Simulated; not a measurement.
**Monolayer WS2 with one P in place of S in a 2 × 2 cell: relaxation and tunnelling images**

The task: relax monolayer WS2 with one P in place of S in a 2 × 2 cell and compute the vacuum tail of its states by energy, as an STM tip samples it.

Program: an electronic-structure code. Level of theory: DFT PBE+D3(BJ), scalar-relativistic, plane waves, PAW. These are calculated values, not measurements.

**1. The system as given**

It takes space group P-6m2 (No. 187, hexagonal). Conventional cell: a = 3.184 Å, b = 3.184 Å, c = 21.119 Å, α = 90.00°, β = 90.00°, γ = 120.00°. S (site symmetry 3m) is surrounded by 3 W at 2.41 Å. W (site symmetry -6m2) has 6 S at 2.41 Å as nearest neighbours.

Coordinates:

```xyz
3
Lattice="3.1835 0.0000 0.0000 -1.5918 2.7570 0.0000 0.0000 0.0000 21.1189" Properties=species:S:1:pos:R:3 pbc="T T T"
S     1.5918    0.9190    9.0000
W     0.0000    1.8380   10.5595
S     1.5918    0.9190   12.1189
```

Free-standing sheet.

**2. Relaxing the sheet and its cell in the plane**

File input.yaml:

```yaml
crystal:
  lattice:
    - [3.18351636, 0.0, 0.0]
    - [-1.59175818, 2.75700604, 0.0]
    - [0.0, 0.0, 21.1189237369]
  atoms:
    - { symbol: S, position: [0.66666667, 0.33333334, 0.4261580804] }
    - { symbol: W, position: [0.33333333, 0.66666666, 0.5] }
    - { symbol: S, position: [0.66666667, 0.33333334, 0.5738419196] }
basis:
  ecutwfc: 420.0
  fft_grid_basis: typed
kpoints:
  mp_grid: { grid: [12, 12, 1] }
hamiltonian:
  xc: pbe
  dispersion: d3bj
  pseudopotentials: { kind: paw }
scf:
  occupations: { method: gaussian, width: 0.05 }
output:
  forces: true
  eigenvalues: true
  stress: true
efield:
  axis: 3
  dipole_correction: true
  ramp_width: 0.04
relax:
  adjacent_minimum: "off"
  f_tol: 0.02
  max_steps: 60
  cell: { fix: [c, alpha, beta], stress_tol: 0.05 }
```

Launch:

```sh
$ dft run input.yaml --threads 4 --pin off --max-ram 8847MiB --backend cpu --events-out ev --progress --plain --runs-dir out
```

The program printed:

```text
Warning: RAYON_NUM_THREADS=4 ignored (pool sized by the plan → 4); use --threads N
Engine: dft, aarch64-unknown-linux-gnu
Pseudopotentials: kind: paw
Pseudopotential: S, paw, valence charge 6, recommended cutoff 420 eV (normal), S.paw
Pseudopotential: W, paw, valence charge 14, recommended cutoff 420 eV (normal), W.paw
Functional definition: PBE
  parameter kappa = 0.804
  parameter beta = 0.06672455060314922
  exchange = pbe_x(kappa = kappa, mu = beta*pi^2/3)
  correlation = pbe_c(beta = beta)
Crystal: 3 atoms, lattice volume = 185.360 Å³
Basis set: ecut = 420 eV, 3623 PW (Γ), exchange–correlation on 48×48×288 points (8 copies of the dense FFT grid, shifted against one another)
Bands: 17, of which v1, the nominal top of the filled ones, is band 13 counted from 1 (12 counted from 0)
Symmetry: 6 space group operations
k-points: 19 of 144 (time reversal used)
Non-local potential: S, projectors of the file, l = 0: 2, l = 1: 2, l = 2: 2
Non-local potential: W, projectors of the file, l = 0: 3, l = 1: 2, l = 2: 2, l = 3: 1
PAW form: soft (Blöchl's): semilocal exchange-correlation on the pseudo side does not see the compensation charge
PAW one-centre angular grid: S, 110 points (default); XC on 64 Gauss nodes
PAW one-centre angular grid: W, 590 points (default); XC on 64 Gauss nodes
Initial density: superposition of atomic densities (neutral atoms: chi_scale 0, normalization atom), corrected by the library's trained network
Initial wavefunctions: pseudopotential atomic-orbital guess
Functional: x = pbe(κ = 0.804, μ = 0.2195149727645171), c = pbe(β = 0.06672455060314922)
SCF iter   1: F=—  HF=-12192.347949 eV  |F-HF|=—  |Δ(HF+E_count)|=         —  Δρ=3.07e-3  dr2=2.25e-2  ethr=1.77e-3  p=0.000 e·Å  D=3.26e-14 V/Å  ΔV_dip=-0.00 eV  dr2_dipole=5.99e-8  V_vac-E_F(+/−)=5.15/5.15 eV  ⟨swp⟩=9.5  Hψ=2312  notcnv=0
efield: sawtooth ramp at fractional position 0.9800 (placed from the atoms, in the widest stretch of the axis that holds none; the zero of the levels goes with the place), width 0.0400; the density the first Hamiltonian is built on has a dipole p = 0.000 e·Å; the dipole correction subtracts the counter field D = 3.26e-14 V/Å, which shifts the + side's vacuum level by -0.00 eV against the − side's; the planar-averaged density in the ramp window peaks in size at 1.8e-5 e/Å³
preconditioner: auto → none  [insulator: Δε(μ)=1.738 eV  Ē_g=8.716 eV  σ=0.050 eV  W_gap=1.00  n_scr=12 (ndim 8)  ℏωp=11.6 eV  f_vac=0.679  D(μ)=0.00/eV (n_scr^D=0)  ε∞_Penn≈2.8]
SCF iter   2: F=—  HF=-12192.359872 eV  |F-HF|=—  |Δ(HF+E_count)|=   1.19e-2  Δρ=3.27e-3  dr2=6.55e-2  ethr=8.65e-5  p=-0.000 e·Å  D=-1.71e-4 V/Å  ΔV_dip=0.00 eV  dr2_dipole=1.62e-6  V_vac-E_F(+/−)=4.71/4.71 eV  ⟨swp⟩=3.9  Hψ=960  notcnv=0
SCF iter   3: F=—  HF=-12192.350799 eV  |F-HF|=—  |Δ(HF+E_count)|=   9.07e-3  Δρ=1.17e-3  dr2=1.73e-3  ethr=8.65e-5  p=0.000 e·Å  D=1.74e-4 V/Å  ΔV_dip=-0.00 eV  dr2_dipole=1.59e-6  V_vac-E_F(+/−)=4.93/4.94 eV  ⟨swp⟩=2.6  Hψ=545  notcnv=0
SCF iter   4: F=—  HF=-12192.352722 eV  |F-HF|=—  |Δ(HF+E_count)|=   1.92e-3  Δρ=2.28e-4  dr2=3.86e-4  ethr=6.65e-6  p=-0.001 e·Å  D=-1.32e-3 V/Å  ΔV_dip=0.03 eV  dr2_dipole=9.37e-5  V_vac-E_F(+/−)=4.86/4.83 eV  ⟨swp⟩=2.1  Hψ=476  notcnv=0
SCF iter   5: F=—  HF=-12192.352812 eV  |F-HF|=—  |Δ(HF+E_count)|=   8.97e-5  Δρ=2.18e-4  dr2=7.73e-4  ethr=1.49e-6  p=0.002 e·Å  D=1.89e-3 V/Å  ΔV_dip=-0.04 eV  dr2_dipole=1.93e-4  V_vac-E_F(+/−)=4.82/4.86 eV  ⟨swp⟩=2.3  Hψ=463  notcnv=0
SCF iter   6: F=—  HF=-12192.352740 eV  |F-HF|=—  |Δ(HF+E_count)|=   7.14e-5  Δρ=3.47e-5  dr2=5.30e-6  ethr=1.49e-6  p=0.000 e·Å  D=1.38e-4 V/Å  ΔV_dip=-0.00 eV  dr2_dipole=1.12e-6  V_vac-E_F(+/−)=4.84/4.84 eV  ⟨swp⟩=2.0  Hψ=380  notcnv=0
SCF iter   7: F=—  HF=-12192.352677 eV  |F-HF|=—  |Δ(HF+E_count)|=   6.35e-5  Δρ=9.02e-6  dr2=1.55e-7  ethr=2.04e-8  p=-0.000 e·Å  D=-2.69e-6 V/Å  ΔV_dip=0.00 eV  dr2_dipole=1.31e-10  V_vac-E_F(+/−)=4.84/4.84 eV  ⟨swp⟩=3.2  Hψ=636  notcnv=0
SCF iter   8: F=-12192.352677 eV  HF=-12192.352677 eV  |F-HF|=4.94e-8  |Δ(HF+E_count)|=   8.03e-8  Δρ=3.83e-6  dr2=1.68e-8  ethr=3.85e-10  p=-0.000 e·Å  D=-3.79e-6 V/Å  ΔV_dip=0.00 eV  dr2_dipole=6.43e-11  V_vac-E_F(+/−)=4.84/4.84 eV  ⟨swp⟩=8.3  Hψ=1802  notcnv=0
SCF 1 converged in 8 iterations: F = -12192.352677 eV  dr2 = 1.68e-8
relax step   1: F+E_penalty+E_count = -12192.35267688 eV  Δ(F+E_penalty+E_count) = +0.000e0 eV  max|allowed force component| = 1.610e-1 eV/Å  Δτ_max = 0.0000 Å  P = -0.180 GPa  Ω = 185.360 Å³  fix = [c, alpha, beta]  reactions: c +0.430 GPa  (8 SCF iters, dr2 threshold 1.00e-7 eV, accepted)
Crystal: 3 atoms, lattice volume = 179.951 Å³
Basis set: ecut = 420 eV, 3467 PW (Γ), exchange–correlation on 48×48×288 points (8 copies of the dense FFT grid, shifted against one another)
Initial density: handed on by an earlier stage of this run
Initial wavefunctions: those handed on with the density
iter 1 solved again at ethr=2.32e-5 eV; its pass at ethr=3.10e-3 eV (dr2=6.03e-3 eV) is discarded
SCF iter   1: F=—  HF=-12192.353354 eV  |F-HF|=—  |Δ(HF+E_count)|=         —  Δρ=1.58e-3  dr2=6.70e-3  ethr=2.32e-5  p=-0.000 e·Å  D=-3.79e-6 V/Å  ΔV_dip=0.00 eV  dr2_dipole=4.85e-11  V_vac-E_F(+/−)=4.81/4.81 eV  ⟨swp⟩=2.9  Hψ=2652  notcnv=0
efield: sawtooth ramp at fractional position 0.9800 (handed on by an earlier solve), width 0.0400; the density the first Hamiltonian is built on has a dipole p = -0.000 e·Å; the dipole correction subtracts the counter field D = -3.79e-6 V/Å, which shifts the + side's vacuum level by +0.00 eV against the − side's; the planar-averaged density in the ramp window peaks in size at 1.7e-6 e/Å³
preconditioner: auto → none  [insulator: Δε(μ)=1.928 eV  Ē_g=8.782 eV  σ=0.050 eV  W_gap=1.00  n_scr=12 (ndim 8)  ℏωp=11.7 eV  f_vac=0.675  D(μ)=0.00/eV (n_scr^D=0)  ε∞_Penn≈2.8]
SCF iter   2: F=—  HF=-12192.353222 eV  |F-HF|=—  |Δ(HF+E_count)|=   1.32e-4  Δρ=1.34e-3  dr2=9.98e-3  ethr=2.32e-5  p=0.000 e·Å  D=1.15e-6 V/Å  ΔV_dip=-0.00 eV  dr2_dipole=3.03e-10  V_vac-E_F(+/−)=4.63/4.63 eV  ⟨swp⟩=2.0  Hψ=529  notcnv=0
SCF iter   3: F=—  HF=-12192.352106 eV  |F-HF|=—  |Δ(HF+E_count)|=   1.12e-3  Δρ=7.43e-4  dr2=2.43e-3  ethr=2.32e-5  p=-0.000 e·Å  D=-4.75e-6 V/Å  ΔV_dip=0.00 eV  dr2_dipole=8.17e-10  V_vac-E_F(+/−)=4.73/4.73 eV  ⟨swp⟩=2.0  Hψ=517  notcnv=0
SCF iter   4: F=—  HF=-12192.351763 eV  |F-HF|=—  |Δ(HF+E_count)|=   3.43e-4  Δρ=3.29e-4  dr2=2.17e-4  ethr=9.34e-6  p=0.000 e·Å  D=5.99e-6 V/Å  ΔV_dip=-0.00 eV  dr2_dipole=2.48e-9  V_vac-E_F(+/−)=4.70/4.70 eV  ⟨swp⟩=2.0  Hψ=419  notcnv=0
SCF iter   5: F=—  HF=-12192.351771 eV  |F-HF|=—  |Δ(HF+E_count)|=   7.97e-6  Δρ=8.17e-5  dr2=1.09e-5  ethr=8.34e-7  p=-0.000 e·Å  D=-5.79e-5 V/Å  ΔV_dip=0.00 eV  dr2_dipole=1.94e-7  V_vac-E_F(+/−)=4.69/4.69 eV  ⟨swp⟩=2.2  Hψ=467  notcnv=0
SCF iter   6: F=—  HF=-12192.351776 eV  |F-HF|=—  |Δ(HF+E_count)|=   4.81e-6  Δρ=4.62e-5  dr2=4.04e-5  ethr=4.21e-8  p=0.000 e·Å  D=4.21e-4 V/Å  ΔV_dip=-0.01 eV  dr2_dipole=1.03e-5  V_vac-E_F(+/−)=4.68/4.69 eV  ⟨swp⟩=3.2  Hψ=672  notcnv=0
SCF iter   7: F=-12192.351771 eV  HF=-12192.351771 eV  |F-HF|=1.10e-8  |Δ(HF+E_count)|=   4.52e-6  Δρ=8.11e-6  dr2=5.47e-8  ethr=1.15e-9  p=0.000 e·Å  D=2.49e-6 V/Å  ΔV_dip=-0.00 eV  dr2_dipole=2.83e-10  V_vac-E_F(+/−)=4.69/4.69 eV  ⟨swp⟩=7.8  Hψ=2111  notcnv=0
SCF 2 converged in 7 iterations: F = -12192.351771 eV  dr2 = 5.47e-8
relax step   2: F+E_penalty+E_count = -12192.35177106 eV  Δ(F+E_penalty+E_count) = +9.058e-4 eV  max|allowed force component| = 2.422e-1 eV/Å  Δτ_max = 0.0371 Å  P = +0.031 GPa  Ω = 179.951 Å³  energy of the carried Pulay correction = +2.774e-4 eV  fix = [c, alpha, beta]  (7 SCF iters, dr2 threshold 3.00e-7 eV, rejected (line search))
Crystal: 3 atoms, lattice volume = 182.713 Å³
Basis set: ecut = 420 eV, 3515 PW (Γ), exchange–correlation on 48×48×288 points (8 copies of the dense FFT grid, shifted against one another)
iter 1 solved again at ethr=7.21e-6 eV; its pass at ethr=3.10e-3 eV (dr2=1.88e-3 eV) is discarded
SCF iter   1: F=—  HF=-12192.360209 eV  |F-HF|=—  |Δ(HF+E_count)|=         —  Δρ=8.82e-4  dr2=1.73e-3  ethr=7.21e-6  p=0.000 e·Å  D=2.49e-6 V/Å  ΔV_dip=-0.00 eV  dr2_dipole=2.97e-10  V_vac-E_F(+/−)=4.66/4.66 eV  ⟨swp⟩=2.5  Hψ=2632  notcnv=0
efield: sawtooth ramp at fractional position 0.9800 (handed on by an earlier solve), width 0.0400; the density the first Hamiltonian is built on has a dipole p = 0.000 e·Å; the dipole correction subtracts the counter field D = 2.49e-6 V/Å, which shifts the + side's vacuum level by -0.00 eV against the − side's; the planar-averaged density in the ramp window peaks in size at 1.6e-6 e/Å³
preconditioner: auto → none  [insulator: Δε(μ)=1.908 eV  Ē_g=8.767 eV  σ=0.050 eV  W_gap=1.00  n_scr=12 (ndim 8)  ℏωp=11.7 eV  f_vac=0.679  D(μ)=0.00/eV (n_scr^D=0)  ε∞_Penn≈2.8]
SCF iter   2: F=—  HF=-12192.359999 eV  |F-HF|=—  |Δ(HF+E_count)|=   2.10e-4  Δρ=5.87e-4  dr2=1.58e-3  ethr=6.67e-6  p=-0.000 e·Å  D=-9.63e-6 V/Å  ΔV_dip=0.00 eV  dr2_dipole=5.15e-9  V_vac-E_F(+/−)=4.76/4.76 eV  ⟨swp⟩=2.0  Hψ=456  notcnv=0
SCF iter   3: F=—  HF=-12192.359925 eV  |F-HF|=—  |Δ(HF+E_count)|=   7.38e-5  Δρ=4.31e-4  dr2=1.03e-3  ethr=6.06e-6  p=0.000 e·Å  D=2.11e-5 V/Å  ΔV_dip=-0.00 eV  dr2_dipole=2.47e-8  V_vac-E_F(+/−)=4.70/4.70 eV  ⟨swp⟩=2.0  Hψ=454  notcnv=0
SCF iter   4: F=—  HF=-12192.359777 eV  |F-HF|=—  |Δ(HF+E_count)|=   1.48e-4  Δρ=1.73e-4  dr2=9.17e-5  ethr=3.95e-6  p=-0.000 e·Å  D=-2.45e-5 V/Å  ΔV_dip=0.00 eV  dr2_dipole=3.09e-8  V_vac-E_F(+/−)=4.72/4.72 eV  ⟨swp⟩=1.4  Hψ=344  notcnv=0
SCF iter   5: F=—  HF=-12192.359763 eV  |F-HF|=—  |Δ(HF+E_count)|=   1.36e-5  Δρ=4.86e-5  dr2=1.22e-5  ethr=3.53e-7  p=0.000 e·Å  D=2.03e-4 V/Å  ΔV_dip=-0.00 eV  dr2_dipole=2.35e-6  V_vac-E_F(+/−)=4.73/4.73 eV  ⟨swp⟩=2.1  Hψ=472  notcnv=0
SCF iter   6: F=—  HF=-12192.359761 eV  |F-HF|=—  |Δ(HF+E_count)|=   2.55e-6  Δρ=2.86e-5  dr2=8.61e-6  ethr=4.67e-8  p=-0.000 e·Å  D=-1.94e-4 V/Å  ΔV_dip=0.00 eV  dr2_dipole=2.11e-6  V_vac-E_F(+/−)=4.73/4.73 eV  ⟨swp⟩=2.3  Hψ=452  notcnv=0
SCF iter   7: F=—  HF=-12192.359759 eV  |F-HF|=—  |Δ(HF+E_count)|=   2.18e-6  Δρ=1.49e-5  dr2=2.15e-6  ethr=3.31e-8  p=-0.000 e·Å  D=-9.07e-5 V/Å  ΔV_dip=0.00 eV  dr2_dipole=5.21e-7  V_vac-E_F(+/−)=4.73/4.73 eV  ⟨swp⟩=1.1  Hψ=324  notcnv=0
SCF iter   8: F=—  HF=-12192.359746 eV  |F-HF|=—  |Δ(HF+E_count)|=   1.29e-5  Δρ=3.26e-6  dr2=4.91e-8  ethr=8.28e-9  p=-0.000 e·Å  D=-1.22e-5 V/Å  ΔV_dip=0.00 eV  dr2_dipole=1.02e-8  V_vac-E_F(+/−)=4.73/4.73 eV  ⟨swp⟩=2.0  Hψ=382  notcnv=0
SCF iter   9: F=—  HF=-12192.359746 eV  |F-HF|=—  |Δ(HF+E_count)|=   1.29e-9  Δρ=8.09e-7  dr2=1.95e-9  ethr=1.89e-10  p=-0.000 e·Å  D=-3.04e-6 V/Å  ΔV_dip=0.00 eV  dr2_dipole=3.97e-10  V_vac-E_F(+/−)=4.73/4.73 eV  ⟨swp⟩=2.3  Hψ=498  notcnv=0
SCF iter  10: F=—  HF=-12192.359746 eV  |F-HF|=—  |Δ(HF+E_count)|=  2.49e-10  Δρ=1.83e-7  dr2=1.18e-10  ethr=7.52e-12  p=0.000 e·Å  D=1.22e-6 V/Å  ΔV_dip=-0.00 eV  dr2_dipole=1.85e-12  V_vac-E_F(+/−)=4.73/4.73 eV  ⟨swp⟩=2.4  Hψ=542  notcnv=0
SCF iter  11: F=-12192.359746 eV  HF=-12192.359746 eV  |F-HF|=3.64e-12  |Δ(HF+E_count)|=  1.64e-11  Δρ=6.13e-8  dr2=9.68e-12  ethr=1.00e-12  p=-0.000 e·Å  D=-9.25e-8 V/Å  ΔV_dip=0.00 eV  dr2_dipole=5.25e-13  V_vac-E_F(+/−)=4.73/4.73 eV  ⟨swp⟩=9.6  Hψ=2134  notcnv=0
SCF 3 converged in 11 iterations: F = -12192.359746 eV  dr2 = 9.68e-12
relax step   3: F+E_penalty+E_count = -12192.35974573 eV  Δ(F+E_penalty+E_count) = -7.069e-3 eV  max|allowed force component| = 1.922e-3 eV/Å  Δτ_max = 0.0162 Å  P = -0.029 GPa  Ω = 182.713 Å³  energy of the carried Pulay correction = +1.347e-4 eV  fix = [c, alpha, beta]  reactions: c -0.010 GPa  (11 SCF iters, accepted)
Initial wavefunctions: pseudopotential atomic-orbital guess (no wavefunctions were taken with the density)
iter 1 solved again at ethr=2.84e-7 eV; its pass at ethr=3.10e-3 eV (dr2=7.39e-5 eV) is discarded
SCF iter   1: F=—  HF=-12192.359632 eV  |F-HF|=—  |Δ(HF+E_count)|=         —  Δρ=1.28e-5  dr2=4.29e-8  ethr=2.84e-7  p=-0.000 e·Å  D=-9.25e-8 V/Å  ΔV_dip=0.00 eV  dr2_dipole=2.91e-13  V_vac-E_F(+/−)=4.73/4.73 eV  ⟨swp⟩=4.2  Hψ=3468  notcnv=0
efield: sawtooth ramp at fractional position 0.9800 (handed on by an earlier solve), width 0.0400; the density the first Hamiltonian is built on has a dipole p = -0.000 e·Å; the dipole correction subtracts the counter field D = -9.25e-8 V/Å, which shifts the + side's vacuum level by +0.00 eV against the − side's; the planar-averaged density in the ramp window peaks in size at 1.7e-6 e/Å³
eigensolver tolerance schedule: the retry pair's looser diagonalisation over-reported the residual by 1719.30 of it (diagonalisation noise at 0.19 of the residual, at the tolerance the schedule requests for it); recorded, not acted on — ethr = c·dr2/N_el stays at c = 1.0e-1
preconditioner: auto → none  [insulator: Δε(μ)=1.914 eV  Ē_g=8.770 eV  σ=0.050 eV  W_gap=1.00  n_scr=12 (ndim 8)  ℏωp=11.7 eV  f_vac=0.678  D(μ)=0.00/eV (n_scr^D=0)  ε∞_Penn≈2.8]
SCF iter   2: F=—  HF=-12192.359617 eV  |F-HF|=—  |Δ(HF+E_count)|=   1.52e-5  Δρ=6.22e-6  dr2=9.89e-9  ethr=1.65e-10  p=0.000 e·Å  D=2.87e-7 V/Å  ΔV_dip=-0.00 eV  dr2_dipole=5.75e-12  V_vac-E_F(+/−)=4.73/4.73 eV  ⟨swp⟩=3.9  Hψ=840  notcnv=0
SCF iter   3: F=—  HF=-12192.359617 eV  |F-HF|=—  |Δ(HF+E_count)|=   9.87e-9  Δρ=1.83e-6  dr2=2.37e-8  ethr=3.81e-11  p=-0.000 e·Å  D=-3.84e-6 V/Å  ΔV_dip=0.00 eV  dr2_dipole=8.50e-10  V_vac-E_F(+/−)=4.73/4.73 eV  ⟨swp⟩=2.0  Hψ=570  notcnv=0  recentre
SCF iter   4: F=—  HF=-12192.359617 eV  |F-HF|=—  |Δ(HF+E_count)|=   3.35e-9  Δρ=6.75e-7  dr2=2.32e-9  ethr=3.81e-11  p=0.000 e·Å  D=2.97e-6 V/Å  ΔV_dip=-0.00 eV  dr2_dipole=4.90e-10  V_vac-E_F(+/−)=4.73/4.73 eV  ⟨swp⟩=2.0  Hψ=450  notcnv=0
SCF iter   5: F=—  HF=-12192.359617 eV  |F-HF|=—  |Δ(HF+E_count)|=  9.28e-11  Δρ=5.30e-7  dr2=2.52e-9  ethr=8.93e-12  p=-0.000 e·Å  D=-3.16e-6 V/Å  ΔV_dip=0.00 eV  dr2_dipole=5.63e-10  V_vac-E_F(+/−)=4.73/4.73 eV  ⟨swp⟩=2.3  Hψ=421  notcnv=0
SCF iter   6: F=—  HF=-12192.359617 eV  |F-HF|=—  |Δ(HF+E_count)|=  2.31e-10  Δρ=2.67e-7  dr2=2.71e-10  ethr=8.93e-12  p=-0.000 e·Å  D=-1.01e-6 V/Å  ΔV_dip=0.00 eV  dr2_dipole=5.68e-11  V_vac-E_F(+/−)=4.73/4.73 eV  ⟨swp⟩=1.6  Hψ=353  notcnv=0
SCF iter   7: F=-12192.359617 eV  HF=-12192.359617 eV  |F-HF|=2.36e-11  |Δ(HF+E_count)|=  1.82e-12  Δρ=5.89e-8  dr2=7.50e-12  ethr=1.00e-12  p=-0.000 e·Å  D=-8.62e-8 V/Å  ΔV_dip=0.00 eV  dr2_dipole=1.09e-12  V_vac-E_F(+/−)=4.73/4.73 eV  ⟨swp⟩=8.2  Hψ=2221  notcnv=0
SCF 4 converged in 7 iterations: F = -12192.359617 eV  dr2 = 7.50e-12
relax step   4: F+E_penalty+E_count = -12192.35961714 eV  Δ(F+E_penalty+E_count) = +1.286e-4 eV  max|allowed force component| = 1.863e-3 eV/Å  Δτ_max = 0.0000 Å  P = -0.029 GPa  Ω = 182.713 Å³  fix = [c, alpha, beta]  reactions: c -0.009 GPa  stress off target by 3.82e-2 GPa on what of the cell is left free  SCF on the basis re-selected at this cell (its energy is not comparable with the rows above)  (7 SCF iters)
basis re-selected at this cell: Δ(F+E_penalty+E_count) = +1.286e-4 eV, ΔP = -0.000 GPa vs the last step (what re-selecting the basis moved, of the pressure what is left beyond the Pulay correction that the steps carried, after the strain that the cell walked since its last selection, with what the two solves' SCF thresholds leave and, on support functions, any second-order correction that the steps lacked; it is no measure of the basis error at this ecutwfc). This SCF's stress stands 3.82e-2 GPa from its target on what of the cell is left free (relax.cell.stress_tol is 5.00e-2 GPa) and its largest allowed force component is 1.86e-3 eV/Å (relax.f_tol is 2.00e-2 eV/Å): within both
SCF converged after 7 iterations
Free energy (F): -12192.359617 eV
Harris-Foulkes:  -12192.359617 eV  (|F-HF|=2.36e-11)
Internal energy: -12192.359617 eV  (E = F + TS)
E sigma→0 (E₀):  -12192.359617 eV
Fermi energy:    0.157846 eV
Dipole field:    D = 0.000001 V/Å  (p = 0.000001 e·Å, saw-weighted, corrected)
Work function:   Φ+ = 4.7310 eV   Φ− = 4.7310 eV
Levels:          The Fermi level and band energies are counted from a zero that moves with the ramp; work functions are not
--- Per-component energies (eV) ---
  E_band       = -494.996737
  E_kinetic    = 666.250303
  E_local      = -17193.479892  (includes V_loc(G=0)·N_el)
  E_nonlocal   = 57.288733
  E_hartree    = 8262.483445
  E_xc         = -462.101584
  E_vxc        = -414.933661  (∫ρ·V_xc dr)
  E_paw        = -9763.125185  (= ΣΔE_a)
  E_vpaw       = -135.088942  (= ΣTr[D̂ρ^β])
  E_aug_tail   = -0.000062  (compensation charges beyond the density's cutoff)
  E_efield     = 0.000000  (sawtooth field / dipole correction)
  E_vefield    = -0.000000  (∫n·V_field dr)
  E_ewald      = 6241.254671
  E_disp       = -0.930046  (pairwise vdW)
  E_smearing   = -0.000000  (= −TS)
  E_closure    = -0.000000  (closes the sum)
  Σ components = -12192.359617   (vs F -12192.359617, Δ=0.00e0)
--- Forces (eV/Å), atoms counted from 1 ---
  atom   1  S      0.00000000     0.00000000     0.00186312
  atom   2  W      0.00000000    -0.00000000    -0.00001281
  atom   3  S      0.00000000     0.00000000    -0.00185127
  max |Σ_I F_I| component: 9.60e-7 eV/Å
--- Stress (GPa, compression-positive) ---
       -0.038227       0.000000       0.000000
        0.000000      -0.038227      -0.000000
        0.000000      -0.000000      -0.009440
  P = ⅓ Tr σ = -0.0286 GPa (-0.286 kbar)
--- Band table (eV; the first three rows and the last of 19) ---
  k-point 0: bands = ["-74.7306", "-39.0244", "-38.8480", "-38.8480", "-15.6249", "-13.9914", "-7.2149", "-3.6159", "-3.6159", "-2.9878", "-2.3691", "-2.3691", "-0.9268", "2.1373", "2.1373", "2.2704", "2.2704"]
  k-point 1: bands = ["-74.7294", "-39.0199", "-38.8726", "-38.8537", "-15.5077", "-13.9476", "-7.0742", "-3.9196", "-3.5007", "-3.3598", "-2.5536", "-2.2052", "-0.9764", "1.9743", "2.0349", "2.1664", "2.3533"]
  k-point 2: bands = ["-74.7260", "-39.0078", "-38.9392", "-38.8692", "-15.1736", "-13.8232", "-6.6955", "-4.6218", "-4.0018", "-3.1836", "-2.9829", "-2.2206", "-1.2196", "1.5444", "1.9433", "2.0464", "2.8463"]
  k-point 18: bands = ["-74.7098", "-39.1145", "-39.0797", "-38.9495", "-13.1113", "-13.0379", "-6.6193", "-6.1962", "-5.3238", "-4.6939", "-4.0842", "-3.2249", "-0.7994", "1.1151", "2.4963", "3.2695", "4.8331"]
--- Relaxed structure (3 steps of the walk, 2 accepted, 1 SCFs on fresh bases) ---
  F+E_penalty+E_count = -12192.35961714 eV   max|allowed force component| = 1.863e-3 eV/Å   (the final SCF, on the basis selected at the relaxed cell)
  cell:  # Å, volume = 182.7128 Å³
    - [3.1606996082952508, 0.0, -1.0266721423009455e-84]
    - [-1.5803498041476254, 2.7372461545152116, 1.0058286726005176e-84]
    - [-6.810774071370161e-84, 3.772539319098486e-84, 21.1189237369]
  atoms:
    - { symbol: S, position: [0.6666666666666665, 0.3333333333333334, 0.4253896019950636] }
    - { symbol: W, position: [0.33333333333333337, 0.6666666666666667, 0.5000000113369356] }
    - { symbol: S, position: [0.6666666666666665, 0.3333333333333334, 0.5746103866680009] }
```

It took 8.6 s on 4 threads of Arm Neoverse V1, shared host; peak memory 0.46 GiB.

Relaxation path:

```csv
step,energy from step 1 (eV/cell),largest force component (eV/Å)
1,0.0000,0.1610
2,0.0009,0.2422
3,-0.0071,0.0019
4,-0.0069,0.0019
```

Step 1 is the start. Step 4 repeats the geometry before it on a plane-wave basis chosen anew for that cell, so its energy need not be comparable with the rows above. Step 2 was tried and not accepted.

|  | before | after | change |
| --- | --- | --- | --- |
| a (Å) | 3.184 | 3.161 | -0.7 % |
| b (Å) | 3.184 | 3.161 | -0.7 % |
| γ (°) | 120.00 | 120.00 | -0.0 % |
| thickness between outer atoms (Å) | 3.119 | 3.151 | +1.0 % |

A dipole layer in the vacuum cancels the field that periodic copies would set up if the slab's two faces differ.

From the log: gap on the mesh 1.91 eV.

**3. The cell for the images**

P in place of S before relaxation. Layers, bottom to top:

| plane | atoms per cell | height over the lowest (Å) |
| --- | --- | --- |
| 1 | S4 | 0.00 |
| 2 | W4 | 1.58 |
| 3 | PS3 | 3.15 |

(Part 1 of 3 ends here.)
